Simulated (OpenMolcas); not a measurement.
**Re⁴⁺ among point charges: CASSCF and CASPT2 levels and susceptibility**

Aim: the splitting of the states of Re⁴⁺ in the field of 4 point charges, its lowest levels with spin-orbit coupling and its magnetic susceptibility.

Method: state-averaged CASSCF and CASPT2, spin-orbit coupling by RASSI with atomic mean-field integrals. Code: OpenMolcas 26.06.

### Step 1. Starting point

| Quantity | Value |
| --- | --- |
| Species | Re⁴⁺ (rhenium, Z = 75, 71 electrons) |
| Basis | ANO-RCC-VDZP [7s6p4d2f1g], 68 functions |
| Scalar Hamiltonian | DKH2, point nucleus |
| Inactive shells | 1s 2s 2p 3s 3p 3d 4s 4p 4d 4f 5s 5p |
| Active space | 3 electrons in 5 orbitals (5d) |
| Some configurations of this space | 5d3 |
| Orbitals | optimised for each spin and parity, averaged over all roots |

Outer shells as boxes (Hund's rule):

5d3
```
5d [↑ ][↑ ][↑ ][  ][  ]
```

The ion sits among 4 point charges of -1.5 e arranged as a square (D4h), 2.26 Å from the ion.

Each step is its own input file, run in one work folder so that later steps find the files of earlier ones. Labels, J, g values, rates, χT and fits are worked out afterwards by a script from the matrices that RASSI stores. The input lists half of the charges; inversion (Group=XYZ) makes the rest.

### Step 2. Basis and integrals

a.inp reads:

```
&GATEWAY
Coord
1

Re 0.0 0.0 0.0
Basis=ANO-RCC-VDZP
Group=XYZ
NoMove
AngMom=0.0 0.0 0.0
AMFI
XField
2 Angstrom 0
2.260000 0.000000 0.000000 -1.500000
0.000000 2.260000 0.000000 -1.500000
&SEWARD
```

The run is started by

```
> OMP_NUM_THREADS=1 MOLCAS_MEM=1689 MOLCAS_PROJECT=a pymolcas a.inp > a.log
```

The log of the run:

```text
Basis set label: RE.ANO-RCC...7S6P4D2F1G.

      Electronic valence basis set:
      ------------------
      Associated Effective Charge  75.000000 au
      Associated Actual Charge     75.000000 au
      Nuclear Model: Point charge

      Shell  nPrim  nBasis  Cartesian Spherical Contaminant
         s      24       7        X
         p      21       6        X
         d      15       4                 X
         f      11       2                 X
         g       4       1                 X
                  Relativistic Douglas-Kroll-Hess integrals:
                    - DKH order of Hamiltonian: 2
                    - DKH order of Properties : 0
                  Atomic mean-field integrals
```

### Step 3. CASSCF: quartets of even parity, 10 roots

a.inp reads:

```
&RASSCF
FileOrb=start.orb
Symmetry=1
Spin=4
nActEl=3 0 0
Inactive=15 19
Ras2=5 0
CIRoot=10 10 1
SDav=10
CIMx=300
Iter=120 100
PrWF=0.3
OrbListing=Nothing
MaxOrb=0
>>> COPY $Project.JobIph JOB001
```

start.orb holds the contracted functions of the basis, ordered by shell, or the orbitals of the step before.

The log of the run, shortened:

```text
[...]
      Number of active orbitals                  5
[...]
      Spin quantum number                      1.5
[...]
      Active orbitals                            5   0
[...]
      Number of CSFs                            10
      Number of root(s) required                10
[...]
      Convergence after 10 iterations
[...]
      Natural orbitals and occupation numbers for root  1
      sym 1:   0.074461   0.925539   1.000000   0.925539   0.074461
      Natural orbitals and occupation numbers for root  2
      sym 1:   0.917634   0.082366   1.000000   0.917634   0.082366
      Natural orbitals and occupation numbers for root  3
      sym 1:   0.917634   0.917634   1.000000   0.082366   0.082366
::    RASSCF root number  1 Total energy: -16679.00240531
::    RASSCF root number  2 Total energy: -16678.99449109
::    RASSCF root number  3 Total energy: -16678.99449109
[...]
::    RASSCF root number  7 Total energy: -16678.95944978
::    RASSCF root number  8 Total energy: -16678.91601218
::    RASSCF root number  9 Total energy: -16678.87653373
::    RASSCF root number 10 Total energy: -16678.87653373
```

### Step 4. Reference wave functions, doublets of even parity, 40 roots

a.inp reads:

```
&RASSCF
FileOrb=start.orb
Symmetry=1
Spin=2
nActEl=3 0 0
Inactive=15 19
Ras2=5 0
CIRoot=40 40 1
SDav=40
CIMx=300
Iter=120 100
PrWF=0.3
OrbListing=Nothing
MaxOrb=0
>>> COPY $Project.JobIph JOB002
```

The log of the run, shortened:

```text
[...]
      Number of active orbitals                  5
[...]
      Spin quantum number                      0.5
[...]
      Active orbitals                            5   0
[...]
      Number of CSFs                            40
      Number of root(s) required                40
[...]
      Convergence after  7 iterations
[...]
      Natural orbitals and occupation numbers for root  1
      sym 1:   0.098830   0.973978   0.043873   0.973978   0.909341
      Natural orbitals and occupation numbers for root  2
      sym 1:   0.030549   0.648278   1.230806   0.124964   0.965403
      Natural orbitals and occupation numbers for root  3
      sym 1:   0.124964   0.965403   0.030549   1.230806   0.648278
::    RASSCF root number  1 Total energy: -16678.94249470
::    RASSCF root number  2 Total energy: -16678.94075182
::    RASSCF root number  3 Total energy: -16678.94075182
[...]
::    RASSCF root number 27 Total energy: -16678.84187837
::    RASSCF root number 28 Total energy: -16678.84187837
::    RASSCF root number 29 Total energy: -16678.83749299
::    RASSCF root number 30 Total energy: -16678.82893156
```

### Step 5. RASSI: spin-orbit coupling between the states

a.inp reads:

```
&RASSI
NrOfJobIphs=2 10 40
1 2 3 4 5 6 7 8 9 10
1 2 3 4 5 6 7 8 9 10 11 12 13 14 15 16 17 18 19 20 21 22 23 24 25 26 27
28 29 30 31 32 33 34 35 36 37 38 39 40
IphNames
JOB001
JOB002
EJob
SpinOrbit
DIPRint=1.0
SOCoupling=1000.0
Subsets=2
Property=9
'ANGMOM' 1 'ANGMOM' 2 'ANGMOM' 3 'MLTPL  1' 1 'MLTPL  1' 2 'MLTPL  1' 3
'AMFI' 1 'AMFI' 2 'AMFI' 3
SOProperty=3
'ANGMOM' 1 'ANGMOM' 2 'ANGMOM' 3
```

The log of the run:

```text
SPIN-FREE ENERGIES:
  (Shifted by EMIN (a.u.) =     -16679.0024053084)

 SF State       Relative EMIN(au)   Rel lowest level(eV)    D:o, cm**(-1)      L_eff

     1             0.0000000000        0.0000000000              0.0000         2.1
     2             0.0079142171        0.2153568191           1736.9699         2.9
     3             0.0079142171        0.2153568191           1736.9699         2.9
     4             0.0184169842        0.5011516708           4042.0608         3.0
     5             0.0352259022        0.9585456316           7731.1919         2.8
     6             0.0352259022        0.9585456316           7731.1919         2.8
     7             0.0429555263        1.1688794185           9427.6483         3.0
    11             0.0599106080        1.6302506946          13148.8586         4.7
    12             0.0616534875        1.6776768607          13531.3764         4.6
    13             0.0616534875        1.6776768607          13531.3764         4.6
    14             0.0626406126        1.7045379030          13748.0253         3.3
    15             0.0653273848        1.7776486996          14337.7037         3.7
    16             0.0661052044        1.7988142494          14508.4154         3.1
    17             0.0661052044        1.7988142494          14508.4154         3.1
    18             0.0691960336        1.8829199958          15186.7740         4.5
    19             0.0723620684        1.9690721919          15881.6383         3.9
    20             0.0785406860        2.1372009421          17237.6881         3.7
    21             0.0785406860        2.1372009421          17237.6881         3.7
    22             0.0839873073        2.2854110574          18433.0833         3.4
    23             0.0839873073        2.2854110574          18433.0833         3.4
     8             0.0863931248        2.3508766869          18961.0992         2.2
    24             0.0868466125        2.3632167172          19060.6283         4.2
    25             0.0903330764        2.4580882334          19825.8186         3.8
    26             0.0903836229        2.4594636741          19836.9123         3.8
    27             0.0999256450        2.7191153229          21931.1441         3.4
    28             0.1109465423        3.0190092142          24349.9515         4.4
    29             0.1109465423        3.0190092142          24349.9515         4.4
    30             0.1164455003        3.1686434852          25556.8333         3.3
    31             0.1166516216        3.1742523308          25602.0716         2.0
    32             0.1238471375        3.3700522952          27181.3049         3.6
    33             0.1257763219        3.4225480757          27604.7119         2.9
    34             0.1257763219        3.4225480757          27604.7119         2.9
     9             0.1258715827        3.4251402535          27625.6192         1.4
    10             0.1258715827        3.4251402535          27625.6192         1.4
    35             0.1401449938        3.8135395572          30758.2709         4.8
    36             0.1460072749        3.9730603511          32044.8928         3.8
    37             0.1605269376        4.3681605015          35231.5904         4.7
    38             0.1605269376        4.3681605015          35231.5904         4.7
    39             0.1649123182        4.4874927870          36194.0702         3.1
    40             0.1734737465        4.7204611188          38073.0866         3.2
Eigenvalues of complex Hamiltonian:
   -----------------------------------
  (Shifted by EMIN (a.u.) =     -16679.0024053084)

 SO State       Relative EMIN(au)   Rel lowest level(eV)    D:o, cm**(-1)     J-value

     1            -0.0382150614        0.0000000000              0.0000         1.0
     2            -0.0382150614        0.0000000000              0.0000         1.0
     3            -0.0263797802        0.3220544088           2597.5440         1.4
     4            -0.0263797802        0.3220544088           2597.5440         1.4
     5            -0.0183726287        0.5399401019           4354.9106         1.8
     6            -0.0183726287        0.5399401019           4354.9106         1.8
     7            -0.0097730338        0.7739470008           6242.3035         1.7
     8            -0.0097730338        0.7739470008           6242.3035         1.7
     9            -0.0048304648        0.9084411532           7327.0720         2.3
    10            -0.0048304648        0.9084411532           7327.0720         2.3
    11             0.0070457354        1.2316090250           9933.5967         2.8
    12             0.0070457354        1.2316090250           9933.5967         2.8
    13             0.0098593695        1.3081719073          10551.1180         2.8
    14             0.0098593695        1.3081719073          10551.1180         2.8
    15             0.0109888029        1.3389053571          10799.0000         2.7
    16             0.0109888029        1.3389053571          10799.0000         2.7
    17             0.0198689475        1.5805464004          12747.9664         2.6
    18             0.0198689475        1.5805464004          12747.9664         2.6
    19             0.0234109757        1.6769298978          13525.3518         3.3
    20             0.0234109757        1.6769298978          13525.3518         3.3
    21             0.0278174605        1.7968364578          14492.4634         3.7
    22             0.0278174605        1.7968364578          14492.4634         3.7
    23             0.0357644607        2.0130853521          16236.6284         2.0
    24             0.0357644607        2.0130853521          16236.6284         2.0
    25             0.0357816173        2.0135522055          16240.3938         3.5
    26             0.0357816173        2.0135522055          16240.3938         3.5
    27             0.0415904107        2.1716175264          17515.2766         3.3
    28             0.0415904107        2.1716175264          17515.2766         3.3
    29             0.0430376628        2.2109992635          17832.9117         3.3
    30             0.0430376628        2.2109992635          17832.9117         3.3
    31             0.0470742569        2.3208405831          18718.8417         1.9
    32             0.0470742569        2.3208405831          18718.8417         1.9
    33             0.0548366915        2.5320671885          20422.4992         3.7
    34             0.0548366915        2.5320671885          20422.4992         3.7
    35             0.0595903680        2.6614213163          21465.8106         3.1
    36             0.0595903680        2.6614213163          21465.8106         3.1
    37             0.0597777369        2.6665198843          21506.9333         2.9
    38             0.0597777369        2.6665198843          21506.9333         2.9
    39             0.0628555860        2.7502724257          22182.4431         3.3
    40             0.0628555860        2.7502724257          22182.4431         3.3
    41             0.0650116555        2.8089420657          22655.6456         3.0
Weights of the five most important spin-orbit-free states for each spin-orbit state.

 SO State  Total energy (au)           Spin-free states, spin, and weights
 -------------------------------------------------------------------------------------------------------
    1        -0.038215       3 1.5  0.2652    2 1.5  0.2652    4 1.5  0.1020    1 1.5  0.0859   14 0.5  0.0445
    2        -0.038215       3 1.5  0.2652    2 1.5  0.2652    4 1.5  0.1020    1 1.5  0.0859   14 0.5  0.0445
    3        -0.026380       1 1.5  0.3994    4 1.5  0.1152    5 1.5  0.0892    6 1.5  0.0892    2 1.5  0.0787
    4        -0.026380       1 1.5  0.3994    4 1.5  0.1152    5 1.5  0.0892    6 1.5  0.0892    2 1.5  0.0787
    5        -0.018373       1 1.5  0.4735    3 1.5  0.1910    2 1.5  0.1910    5 1.5  0.0300    6 1.5  0.0300
    6        -0.018373       1 1.5  0.4735    3 1.5  0.1910    2 1.5  0.1910    5 1.5  0.0300    6 1.5  0.0300
    7        -0.009773       3 1.5  0.2840    2 1.5  0.2840    1 1.5  0.1260    4 1.5  0.0935    6 1.5  0.0494
    8        -0.009773       3 1.5  0.2840    2 1.5  0.2840    1 1.5  0.1260    4 1.5  0.0935    6 1.5  0.0494
    9        -0.004830       4 1.5  0.3937    1 1.5  0.2321    7 1.5  0.1081    2 1.5  0.0684    3 1.5  0.0684
   10        -0.004830       4 1.5  0.3937    1 1.5  0.2321    7 1.5  0.1081    2 1.5  0.0684    3 1.5  0.0684
   11         0.007046       2 1.5  0.2231    3 1.5  0.2231    1 1.5  0.1477    5 1.5  0.0962    6 1.5  0.0962
   12         0.007046       2 1.5  0.2231    3 1.5  0.2231    1 1.5  0.1477    5 1.5  0.0962    6 1.5  0.0962
```

These steps took 11 s in all on 1 thread of Intel Xeon Platinum 8488C (Sapphire Rapids), shared host.

States without spin-orbit coupling:

```tsv
state	degeneracy	E (cm-1)	free-ion L (%)
4A2	1	0	P (54)
4E	2	1737	F (96)
4B1	1	4042	F (100)
4E	2	7731	F (90)
4B2	1	9428	F (100)
2A2	1	13149	H (85)
2E	2	13531	H (78)
2B2	1	13748	G (51)
2B1	1	14338	H (28)
2E	2	14508	G (46)
2B2	1	15187	H (74)
2A1	1	15882	G (89)
2E	2	17238	G (79)
2E	2	18433	P (34)
4A2	1	18961	F (54)
2B1	1	19061	G (66)
2A2	1	19826	G (67)
2A1	1	19837	G (81)
2B1	1	21931	D (59)
2E	2	24350	H (66)
2B2	1	25557	D (52)
2A2	1	25602	P (78)
2A1	1	27181	D (52)
2E	2	27605	D (44)
```

With spin-orbit coupling:

```csv
E (cm-1),Degeneracy,Label,2S+1,g
0.0,2,E3/2,4,0.60 0.60 1.16
2598,2,E1/2,4,0.21 0.21 0.85
4355,2,E3/2,4,0.86 0.86 3.27
6242,2,E3/2,4,0.51 0.51 2.63
7327,2,E1/2,4,0.54 2.36 2.36
9934,2,E1/2,4,2.28 2.28 2.93
10551,2,E3/2,4,1.03 2.94 2.94
10799,2,E1/2,4,2.39 2.39 4.29
12748,2,E3/2,4,0.83 0.83 3.68
13525,2,E1/2,4,1.37 1.37 2.23
14492,2,E3/2,2,0.72 0.72 1.03
16237,2,E1/2,4,0.87 0.87 9.91
16240,2,E3/2,2,1.64 1.64 5.13
17515,2,E1/2,4,1.83 1.83 4.30
17833,2,E1/2,4,2.32 2.32 2.52
18719,2,E3/2,2,0.26 0.26 2.90
20422,2,E3/2,2,2.04 2.04 2.40
21466,2,E1/2,2,0.44 1.39 1.39
21507,2,E3/2,2,0.19 0.19 2.84
22182,2,E3/2,2,1.32 1.32 4.24
22656,2,E1/2,2,0.27 0.27 0.76
23519,2,E1/2,2,0.94 1.77 1.77
24093,2,E1/2,2,0.87 4.90 4.90
24752,2,E3/2,2,1.32 1.32 3.62
```

The table of states holds 24 of 37 computed; the rest, higher up, is left out. Principal g values are given for doublets only; a zero marks a field direction without first-order Zeeman splitting.

Powder χT (cm³ K/mol): 0.06 at 2 K, 0.06 at 5 K, 0.07 at 10 K, 0.07 at 20 K, 0.07 at 50 K, 0.08 at 100 K, 0.08 at 150 K, 0.09 at 200 K, 0.09 at 250 K, 0.10 at 300 K.

Orbitals of the lowest block (energies include the constant potential of the surroundings):

```tsv
shell	space	energy (hartree)	mean occupation	⟨r²⟩ (bohr²)
1s	inactive	-2643.1422	2.000	0.000416
2s	inactive	-464.0495	2.000	0.00679
2p	inactive	-406.6974	6.000	0.00563
3s	inactive	-109.9600	2.000	0.0443
3p	inactive	-92.6331	6.000	0.0450
3d	inactive	-72.1284	10.000	0.0377
4s	inactive	-24.3662	2.000	0.220
4p	inactive	-18.5490	6.000	0.248
4d	inactive	-10.9398	10.000	0.290
4f	inactive	-2.4683	14.000	0.404
5s	inactive	-3.9288	2.000	1.23
5p	inactive	-2.3163	6.000	1.60
5d	RAS2		3.000	3.06
```

### Step 6. CASPT2: IPEA 0.25, imaginary shift 0.1 (closed shells correlated: 5s 5p)

a.inp reads:

```
>>> COPY JOB001 $Project.JobIph
&CASPT2
Multistate=10 1 2 3 4 5 6 7 8 9 10
NoMult
Frozen=14 16
IPEA=0.25
Imaginary=0.1
MaxIter=60
WThr=0.0 0.3 0.05
PrWF=0.5
NoMix
>>> COPY JOB002 $Project.JobIph
&CASPT2
Multistate=40 1 2 3 4 5 6 7 8 9 10 11 12 13 14 15 16 17 18 19 20 21 22
23 24 25 26 27 28 29 30 31 32 33 34 35 36 37 38 39 40
NoMult
Frozen=14 16
IPEA=0.25
Imaginary=0.1
MaxIter=60
WThr=0.0 0.3 0.05
PrWF=0.5
NoMix
```

The log of the run, shortened:

```text
[...]
      Active orbitals                            5   0
[...]
      E2 (Variational):          -0.1781556420
      Total energy:          -16679.1805609504
[...]
::    CASPT2 Root  1     Total energy: -16679.18056095
::    CASPT2 Root  2     Total energy: -16679.16942676
[...]
::    CASPT2 Root 27     Total energy: -16679.02108721
::    CASPT2 Root 28     Total energy: -16679.02108721
::    CASPT2 Root 29     Total energy: -16679.02532594
::    CASPT2 Root 30     Total energy: -16679.01463079
```

Time for this run: 4.8 s (1 thread of Intel Xeon Platinum 8488C (Sapphire Rapids), shared host).

SS-CASPT2: lowest energy less the reference's lowest, -0.1782 hartree; reference weights 0.961 to 0.972.

Spin-free states, with their symmetry labels:

```tsv
state	degeneracy	E (cm-1)	free-ion L (%)
4A2	1	0	P (54)
4E	2	2444	F (96)
4B1	1	5109	F (100)
4E	2	8435	F (90)
4B2	1	10615	F (100)
2B2	1	12767	G (51)
2A2	1	12791	H (85)
2E	2	13086	H (78)
2E	2	13394	G (46)
2B1	1	13515	H (28)
2B2	1	14628	H (74)
2A1	1	15069	G (89)
2E	2	16519	G (79)
2E	2	16983	P (34)
2B1	1	18535	G (66)
4A2	1	19194	F (54)
2A2	1	19455	G (67)
2A1	1	19489	G (81)
2B1	1	20739	D (59)
2A2	1	24011	P (78)
2E	2	24046	H (66)
2B2	1	24763	D (52)
2E	2	25756	D (44)
2A1	1	26205	D (52)
```

With spin-orbit coupling:

```csv
E (cm-1),Degeneracy,Label,2S+1,g
0,2,E3/2,4,0.49 0.49 1.48
2550,2,E1/2,4,0.41 0.41 1.04
4240,2,E3/2,4,0.39 0.39 3.45
6450,2,E3/2,4,0.86 0.86 3.03
7630,2,E1/2,4,0.81 2.22 2.22
9930,2,E1/2,4,1.63 1.63 3.44
10820,2,E3/2,4,0.94 2.97 2.97
10950,2,E1/2,4,1.99 1.99 4.34
12930,2,E3/2,4,0.45 0.45 2.81
13360,2,E1/2,4,1.37 1.37 2.33
14120,2,E3/2,2,0.17 0.17 0.45
15810,2,E3/2,2,1.22 1.22 4.99
16300,2,E1/2,4,1.13 1.13 9.08
17260,2,E1/2,4,0.45 3.07 3.07
17720,2,E3/2,2,0.25 0.25 2.79
17800,2,E1/2,4,0.86 0.86 6.20
19970,2,E3/2,4,1.98 2.68 2.68
20750,2,E1/2,2,0.05 0.89 0.89
20840,2,E3/2,2,1.60 1.60 2.16
21760,2,E3/2,2,3.09 3.09 3.29
21920,2,E1/2,2,0.69 0.86 0.86
22590,2,E1/2,2,0.31 1.57 1.57
23310,2,E1/2,2,1.04 5.19 5.19
23880,2,E3/2,2,0.64 0.64 4.39
```

Powder χT (cm³ K/mol): 0.08 at 2 K, 0.08 at 5 K, 0.08 at 10 K, 0.09 at 20 K, 0.09 at 50 K, 0.10 at 100 K, 0.10 at 150 K, 0.11 at 200 K, 0.11 at 250 K, 0.12 at 300 K.

### Step 7. The methods side by side

A. CASSCF
B. SS-CASPT2, IPEA 0.25, imaginary shift 0.1 (closed shells correlated: 5s 5p)

```tsv
method	ground state	first state of that spin (cm-1)	first gap with spin-orbit (cm-1)	χT at 300 K
A	4A2	4E 1737	2597.5	0.10
B	4A2	4E 2444	2551.3	0.12
```

### Step 8. What came out

```
                                            quantity                                                                        value
                                              method  SS-CASPT2, IPEA 0.25, imaginary shift 0.1 (closed shells correlated: 5s 5p)
                              spin-free ground state                                              4A2, 1-fold in its orbital part
first state of the same spin within the active space                                                              4E at 2440 cm⁻¹
                                        lowest level                                            2-fold E3/2, g = 0.49, 0.49, 1.48
                                          next level                                                                  2551.3 cm⁻¹
                                         χT at 300 K                                                               0.12 cm³ K/mol
                           effective moment at 300 K                                                                      0.98 μB
```

Cost by method:

```tsv
method	time of its own steps	time with the reference
A. CASSCF	11 s	11 s
B. SS-CASPT2, IPEA 0.25, imaginary shift 0.1, +5s 5p	4.8 s	16 s
```

Times are of one thread on a shared host.

What this shows: The spin-free ground state (4A2) comes to 54 % from free-ion P terms and keeps the highest spin of the shell. χT at 300 K is 0.12, against 1.88 cm³ K/mol for the spin alone, so spin-orbit coupling lowers it. The field of point charges can differ much from that of real complexes. This is an electrostatic model: the charges have no orbitals.
